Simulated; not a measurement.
# CuF2 (P2_1/c): probes of nuclei, edges and cores, part 4 of 4

Aim: for CuF2 (P2_1/c) in the cell below, make these runs: field gradients and densities at the nuclei; the cell as listed in the source, atoms relaxed; band edges over the zone; levels beside the band edges.

DFT r²SCAN, scalar-relativistic, plane waves, PAW. Earlier steps stand in the parts before. The runs add the D3(BJ) dispersion term to the functional named.

**5. Levels beside the edges**

File input.yaml:

```yaml
crystal:
  lattice:
    - [2.7442860854, 0.0, -4.5257564738]
    - [0.0, 4.5149765422, 0.0]
    - [3.8838180245, 0.0, 4.5788439631]
  atoms:
    - { symbol: Cu, position: [0.0, 0.0, 0.0], spin: 0.82 }
    - { symbol: Cu, position: [-0.5, 0.5, 0.0], spin: -0.82 }
    - { symbol: F, position: [-0.1648057771, 0.3019933552, 0.124951445] }
    - { symbol: F, position: [0.1648057771, 0.8019933552, 0.375048555] }
    - { symbol: F, position: [-0.3351942239, 0.6980066442, 0.3750485552] }
    - { symbol: F, position: [-0.6648057761, 0.1980066442, 0.1249514448] }
    - { symbol: Cu, position: [0.5, 0.0, 0.5], spin: -0.82 }
    - { symbol: Cu, position: [0.0, 0.5, 0.5], spin: 0.82 }
    - { symbol: F, position: [0.3351942239, 0.3019933558, 0.6249514448] }
    - { symbol: F, position: [0.6648057761, 0.8019933558, 0.8750485552] }
    - { symbol: F, position: [0.1648057771, 0.6980066448, 0.875048555] }
    - { symbol: F, position: [-0.1648057771, 0.1980066448, 0.624951445] }
basis:
  ecutwfc: 500
  ecutrho_ratio: 4
kpoints:
  mp_grid: { grid: [6, 6, 4] }
hamiltonian:
  xc: r2scan
  dispersion: d3bj
scf:
  occupations: { method: gaussian, width: 0.05 }
output:
  forces: true
  stress: true
  eigenvalues: true
  populations: true
  eigenstates:
    kpoints:
      - [0.0, 0.0, 0.0]
      - [0.008735334, 0.0, 0.012362577]
      - [-0.008735334, 0.0, -0.012362577]
      - [0.0, 0.014371617, 0.0]
      - [0.0, -0.014371617, 0.0]
      - [-0.01440593, 0.0, 0.014574913]
      - [0.01440593, 0.0, -0.014574913]
      - [0.006176814, 0.010162268, 0.008741662]
      - [-0.006176814, -0.010162268, -0.008741662]
      - [-0.004009717, 0.0, 0.019047682]
      - [0.004009717, 0.0, -0.019047682]
      - [-0.010186531, 0.010162268, 0.01030602]
      - [0.010186531, -0.010162268, -0.01030602]
      - [-0.00327392, 0.008297457, 0.015552367]
      - [0.00327392, -0.008297457, -0.015552367]
      - [-0.5, 0.302083, 0.0]
      - [-0.491264666, 0.302083, 0.012362577]
      - [-0.508735334, 0.302083, -0.012362577]
      - [-0.5, 0.316454617, 0.0]
      - [-0.5, 0.287711383, 0.0]
      - [-0.51440593, 0.302083, 0.014574913]
      - [-0.48559407, 0.302083, -0.014574913]
      - [-0.493823186, 0.312245268, 0.008741662]
      - [-0.506176814, 0.291920732, -0.008741662]
      - [-0.504009717, 0.302083, 0.019047682]
      - [-0.495990283, 0.302083, -0.019047682]
      - [-0.510186531, 0.312245268, 0.01030602]
      - [-0.489813469, 0.291920732, -0.01030602]
      - [-0.50327392, 0.310380457, 0.015552367]
      - [-0.49672608, 0.293785543, -0.015552367]
    e_range: [-2.840155, 2.840155]
magnetization:
  spin_polarized: true
checkpoint:
  read: start.run
  write: ck
  compress: false
  write_wavefunctions: false
  write_every: 100000
```

start.run is the folder with the converged state of an earlier run on this cell.

Command:

```console
$ dft run input.yaml --threads 8 --pin off --max-ram 22528MiB --backend cpu --events-out ev --progress --plain --runs-dir out
```

The log of the run:

```text
Warning: the engine holds no damping parameters fitted to this dispersion correction and functional, so the run takes those fitted to r2scan beside the three-body term, which d3bj leaves out (hamiltonian.dispersion, under Limitations)
Warning: RAYON_NUM_THREADS=8 ignored (pool sized by the plan → 8); use --threads N
Engine: dft, x86_64-unknown-linux-gnu
Pseudopotentials: kind: paw
Pseudopotential: Cu, paw, valence charge 19, recommended cutoff 500 eV (meta_gga), Cu.paw
Pseudopotential: F, paw, valence charge 7, recommended cutoff 500 eV (meta_gga), F.paw
Functional definition: r2SCAN
  parameter k0 = 0.174
  parameter k1 = 0.065
  parameter a1 = 4.9479
  exchange = r2scan_x(k0 = k0, k1 = k1, a1 = a1)
  correlation = r2scan_c
Crystal: 12 atoms, lattice volume = 136.094 Å³
Basis set: ecut = 500 eV, 3457 PW (Γ), exchange–correlation on 160×144×180 points (64 copies of the dense FFT grid, shifted against one another)
Bands: 82, of which v1, the nominal top of the filled ones, is band 66 counted from 1 (65 counted from 0)
Symmetry: 4 space group operations
Space group: P21/c (ITA 14), of the structure as read, at distance tolerance 5.1e-5 Å
Magnetic group: BNS 14.80 (UNI 87), of the structure as read, at distance tolerance 5.1e-5 Å
k-points: 56 of 144
Non-local potential: Cu, projectors of the file, l = 0: 3, l = 1: 2, l = 2: 3, l = 3: 1
Non-local potential: F, projectors of the file, l = 0: 2, l = 1: 2, l = 2: 1
PAW form: soft (Blöchl's): semilocal exchange-correlation on the pseudo side does not see the compensation charge
PAW frozen core: Cu, regenerated for the run's functional (the file was generated under x = pbe(κ = 0.804, μ = 0.2195149727645171), c = pbe(β = 0.06672455060314922))
PAW frozen core: F, regenerated for the run's functional (the file was generated under x = pbe(κ = 0.804, μ = 0.2195149727645171), c = pbe(β = 0.06672455060314922))
PAW one-centre angular grid: Cu, 590 points (default); XC on 160 Gauss nodes
PAW one-centre angular grid: F, 302 points (default); XC on 160 Gauss nodes
Initial density: read from a saved state, or passed on in memory by an earlier SCF of this step, an earlier step, the calling program or the single point that the run made first
Stability of the state it starts from, as read at its close in the collinear treatment: not read, because the mixer in use, unlike msr1, does not test its closes by its own steps (another_mixer); its run was given moments
Starting moments: Σ|m| = 3.28 μB on 4 of 12 sites; this step starts from the density that it was given
Initial wavefunctions: pseudopotential atomic-orbital guess
Functional: x = r2scan, c = r2scan; τ floored in thin density (d = 2e-4 eV/Å³)
the translation (0.5, 0, 0.5) carries every atom to within crystal.symmetry.tolerance of an atom of its element with the starting moment reversed, but both spin channels are solved: the run starts from a saved state that isn't shown to keep it, or this solve from the single point that its walk made first
iter 1 solved again at ethr=2.10e-7 eV; its pass at ethr=3.10e-3 eV (dr2=2.77e-4 eV) is discarded
SCF iter   1: F=—  HF=-33002.633127 eV  |F-HF|=—  |Δ(HF+E_count)|=         —  Δρ=4.04e-7 (↑4.04e-7 ↓3.96e-7)  dr2=3.36e-10  dr2_τ=2.21e-11  dr2_m=8.15e-12  M=0.000 μB ∫|m|=3.721 μB  β_m=0.30  ethr=2.10e-7  ⟨swp⟩=3.1  Hψ=55907  notcnv=0
eigensolver tolerance schedule: the retry pair's looser diagonalisation over-reported the residual by 824282.14 of it (diagonalisation noise at an unbounded share of the residual, at the tolerance the schedule requests for it); recorded, not acted on — ethr = c·dr2/N_el stays at c = 1.0e-1
preconditioner: auto → Resta (q_TF=auto, 2.714 Å⁻¹)  ε∞=4.6  [insulator: Δε(μ)=1.341 eV  Ē_g=16.734 eV  σ=0.050 eV  W_gap=1.00  n_scr=42 (ndim 8)  ℏωp=31.8 eV  f_vac=0.178  D(μ)=0.00/eV (n_scr^D=0)  ε∞_Penn≈4.6]
spin=Collinear: Resta preconditioning applied to the charge; magnetization (m = ρ↑ − ρ↓) channel mixes plain (no charge-response kernel on spin).
SCF iter   2: F=—  HF=-33002.633127 eV  |F-HF|=—  |Δ(HF+E_count)|=   2.53e-7  Δρ=1.94e-7 (↑1.94e-7 ↓1.94e-7)  dr2=7.78e-11  dr2_τ=2.00e-11  dr2_m=1.92e-12  M=0.000 μB ∫|m|=3.721 μB  β_m=0.30  ethr=1.00e-12  ⟨swp⟩=6.2  Hψ=35463  notcnv=0  κ⁻¹=1.0e0(r=1)
SCF iter   3: F=-33002.633127 eV  HF=-33002.633127 eV  |F-HF|=2.18e-11  |Δ(HF+E_count)|=  2.18e-11  Δρ=1.07e-7 (↑1.07e-7 ↓1.07e-7)  dr2=1.63e-11  dr2_τ=2.36e-12  dr2_m=1.86e-12  M=0.000 μB ∫|m|=3.721 μB  ethr=1.00e-12  ⟨swp⟩=1.0  Hψ=18816  notcnv=0
SCF 1 converged in 3 iterations: F = -33002.633127 eV  dr2 = 1.63e-11
this state was not tested for a lower state beside it, because the mixer in use, unlike msr1, does not test its closes by its own steps (another_mixer; see scf.mixing.algorithm and scf.lower_state_search)
NSCF: frozen V_eff on 30 k-points
SCF converged after 3 iterations
Magnetization: 0.0000 μB (66.0000 up, 66.0000 down)
Absolute magnetization: 3.6811 μB (∫|ρ↑−ρ↓|, with the PAW one-centre terms)
Spin contamination: 1.8665 ħ² per cell (⟨S²⟩ above its minimum at these occupations)
Per-site moments (μB) at R_I (Å): [(0.743114816379327, 0.7823742318877246), (-0.7431148179586117, 0.7823742311453735), (-0.0003239576694596891, 0.7823742318877246), (-0.0003239576694594787, 0.7823742318877246), (0.0003239576803012024, 0.7823742311453735), (0.00032395768030131706, 0.7823742311453735), (-0.7431148179586123, 0.7823742311453734), (0.743114816379325, 0.7823742318877246), (0.0003239576803011371, 0.7823742311453734), (0.00032395768030126247, 0.7823742311453736), (-0.000323957669459413, 0.7823742318877247), (-0.0003239576694594639, 0.7823742318877247)]
Free energy (F): -33002.633127 eV
Harris-Foulkes:  -33002.633127 eV  (|F-HF|=2.18e-11)
Internal energy: -33002.633127 eV  (E = F + TS)
E sigma→0 (E₀):  -33002.633127 eV
Fermi energy:    6.599080 eV
--- Per-component energies (eV) ---
  E_band       = -2538.134691
  E_kinetic    = 2838.347820
  E_local      = -25227.494269  (includes V_loc(G=0)·N_el)
  E_nonlocal   = 2166.728012
  E_hartree    = 10743.804940
  E_xc         = -959.295807
  E_vxc        = -1409.394821  (∫ρ·V_xc dr)
  E_paw        = -8326.400115  (= ΣΔE_a)
  E_vpaw       = -2493.909556  (= ΣTr[D̂ρ^β])
  E_aug_tail   = 0.009063  (compensation charges beyond the density's cutoff)
  E_vtau       = 99.969692  (kinetic-family band-sum trace: ∫τ·v_τ [+ j·A + Jᵃ·Aᵃ] dr)
  E_ewald      = -14236.039839
  E_disp       = -0.837369  (pairwise vdW)
  E_core_change = -1.455564  (= ΣΔE_core)
  E_smearing   = -0.000000  (= −TS)
  E_closure    = 0.000000  (closes the sum)
  Σ components = -33002.633127   (vs F -33002.633127, Δ=0.00e0)
--- Forces (eV/Å), atoms counted from 1 ---
  atom   1  Cu     0.00000000     0.00000000     0.00000000
  atom   2  Cu     0.00000000     0.00000000     0.00000000
  atom   3  F      0.00160412     0.00030182     0.00004942
  atom   4  F     -0.00160412     0.00030182    -0.00004942
  atom   5  F     -0.00160411    -0.00030182    -0.00004945
  atom   6  F      0.00160411    -0.00030182     0.00004945
  atom   7  Cu     0.00000000     0.00000000    -0.00000000
  atom   8  Cu     0.00000000     0.00000000     0.00000000
  atom   9  F      0.00160411     0.00030182     0.00004945
  atom  10  F     -0.00160411     0.00030182    -0.00004945
  atom  11  F     -0.00160412    -0.00030182    -0.00004942
  atom  12  F      0.00160412    -0.00030182     0.00004942
  max |Σ_I F_I| component: 5.42e-20 eV/Å
--- Stress (GPa, compression-positive) ---
        0.021380      -0.000000      -0.011758
       -0.000000       0.013579      -0.000000
       -0.011703      -0.000000       0.015864
  P = ⅓ Tr σ = 0.0169 GPa (0.169 kbar)
--- Band table (eV; the first three rows and the last of 112) ---
  k-point 0 ↑: bands = ["-110.6947", "-110.6947", "-109.2643", "-109.2643", "-67.0711", "-67.0711", "-66.9748", "-66.9747", "-65.4278", "-65.4277", "-65.2033", "-65.2032", "-65.1885", "-65.1885", "-64.9943", "-64.9942", "-18.6774", "-18.1931", "-18.0536", "-18.0267", "-17.9115", "-17.8898", "-17.8270", "-17.8210", "-1.5247", "-0.9170", "-0.6497", "-0.3722", "0.1112", "0.1197", "0.2240", "0.2530", "0.4426", "0.6215", "0.7745", "0.9216", "0.9410", "1.0210", "1.4944", "1.5021", "1.5853", "2.3739", "2.4933", "2.5480", "2.7326", "2.8324", "2.8371", "3.0074", "3.3802", "3.3924", "3.7382", "3.8302", "3.8323", "3.9532", "4.0426", "4.1381", "4.3451", "4.4923", "4.5263", "4.5471", "4.7110", "4.8470", "4.9480", "5.4988", "5.7177", "5.9291", "7.6802", "7.7147", "9.9392", "14.7964", "15.3297", "15.5026", "15.6021", "16.2085", "16.4683", "16.6059", "19.0261", "19.5088", "20.2299", "20.4531", "20.6638", "20.7416"]
  k-point 1 ↑: bands = ["-110.6947", "-110.6947", "-109.2643", "-109.2643", "-67.0711", "-67.0711", "-66.9748", "-66.9747", "-65.4278", "-65.4277", "-65.2033", "-65.2032", "-65.1885", "-65.1885", "-64.9943", "-64.9942", "-18.6255", "-18.3113", "-18.0141", "-17.9834", "-17.9355", "-17.8958", "-17.8220", "-17.8150", "-1.4114", "-0.9391", "-0.6304", "-0.4111", "-0.0026", "0.1355", "0.1826", "0.5034", "0.5552", "0.5664", "0.5864", "1.0361", "1.0690", "1.1007", "1.3462", "1.5445", "1.5635", "2.0962", "2.4202", "2.4858", "2.6911", "2.6932", "2.7773", "2.9908", "3.3997", "3.4034", "3.8038", "3.8717", "3.8901", "3.9791", "4.1073", "4.1851", "4.3918", "4.5202", "4.5521", "4.5733", "4.8247", "4.8260", "4.9977", "5.3317", "5.6384", "5.8172", "7.6692", "7.6921", "10.4536", "13.4482", "15.6655", "15.7376", "16.0356", "16.5321", "16.8497", "17.0405", "18.7424", "19.5147", "19.7937", "19.9190", "20.2179", "20.6044"]
  k-point 2 ↑: bands = ["-110.6947", "-110.6947", "-109.2643", "-109.2643", "-67.0711", "-67.0711", "-66.9748", "-66.9748", "-65.4277", "-65.4277", "-65.2032", "-65.2032", "-65.1885", "-65.1885", "-64.9943", "-64.9943", "-18.4873", "-18.4873", "-17.9794", "-17.9794", "-17.9216", "-17.9216", "-17.8140", "-17.8140", "-1.1424", "-1.1424", "-0.5309", "-0.5309", "0.0391", "0.0391", "0.3179", "0.3179", "0.5403", "0.5403", "1.0503", "1.0503", "1.2950", "1.2950", "1.3397", "1.3397", "1.4484", "1.4484", "2.5184", "2.5184", "2.5393", "2.5393", "2.8839", "2.8839", "3.4121", "3.4121", "3.8734", "3.8734", "3.9654", "3.9654", "4.2006", "4.2006", "4.4607", "4.4607", "4.6474", "4.6474", "4.9156", "4.9156", "5.0620", "5.0620", "5.6056", "5.6056", "7.6644", "7.6644", "11.7735", "11.7735", "15.8906", "15.8906", "16.5682", "16.5682", "17.4016", "17.4016", "18.8494", "18.8494", "19.4647", "19.4647", "20.1154", "20.1154"]
  k-point 55 ↓: bands = ["-110.6947", "-110.6947", "-109.2643", "-109.2643", "-67.0711", "-67.0711", "-66.9748", "-66.9748", "-65.4277", "-65.4277", "-65.2032", "-65.2032", "-65.1885", "-65.1885", "-64.9943", "-64.9943", "-18.2087", "-18.2087", "-18.0543", "-18.0543", "-17.9981", "-17.9981", "-17.9588", "-17.9588", "-1.1465", "-1.1465", "-0.6368", "-0.6368", "0.1962", "0.1962", "0.3857", "0.3857", "0.7704", "0.7704", "1.0256", "1.0256", "1.2520", "1.2520", "1.6799", "1.6799", "1.8236", "1.8236", "1.9104", "1.9104", "2.2647", "2.2647", "2.5662", "2.5662", "3.6379", "3.6379", "3.7597", "3.7597", "3.9361", "3.9361", "4.1169", "4.1169", "4.4307", "4.4307", "4.5112", "4.5112", "4.8138", "4.8138", "5.2090", "5.2090", "5.7972", "5.7972", "7.3932", "7.3932", "13.9956", "13.9956", "14.8902", "14.8902", "15.5628", "15.5628", "16.0255", "16.0255", "19.8413", "19.8413", "19.9683", "19.9683", "20.6590", "20.6590"]
--- Löwdin populations: 12 sites ---
  site symbol       q [e]    m [muB]
     0     Cu     17.5974     0.7016
     1     Cu     17.5974    -0.7016
     2      F      7.6331     0.0013
     3      F      7.6331     0.0013
     4      F      7.6331    -0.0013
     5      F      7.6331    -0.0013
     6     Cu     17.5974    -0.7016
     7     Cu     17.5974     0.7016
     8      F      7.6331    -0.0013
     9      F      7.6331    -0.0013
    10      F      7.6331     0.0013
    11      F      7.6331     0.0013
  spilling = 0.004133 (of n_electrons = 132.000000)
```

Run time: 46 s. Hardware: 8 threads of Intel Xeon at 2.50GHz (Skylake/Cascade Lake), shared host; peak memory 1.9 GiB.

In short: volume 11.341 Å³/atom, pressure 0.02 GPa, gap on the mesh 1.34 eV, moments in the atoms' spheres Cu 0.74, -0.74 μB.

**6. Outcome**

This closing draws on all 4 parts.

```
                              quantity                      value
                largest field gradient  -19.57 × 10²¹ V/m² at Cu1
  largest field gradient (listed cell)  -19.84 × 10²¹ V/m² at Cu1
           pressure at the listed cell                   -1.2 GPa
electron masses along seven directions            3.13 to 8.30 mₑ
    hole masses along seven directions            2.60 to 5.70 mₑ
```

What this shows: At the listed cell this level shows -1.2 GPa: it wants a smaller volume, 11.34 against 11.45 Å³/atom.
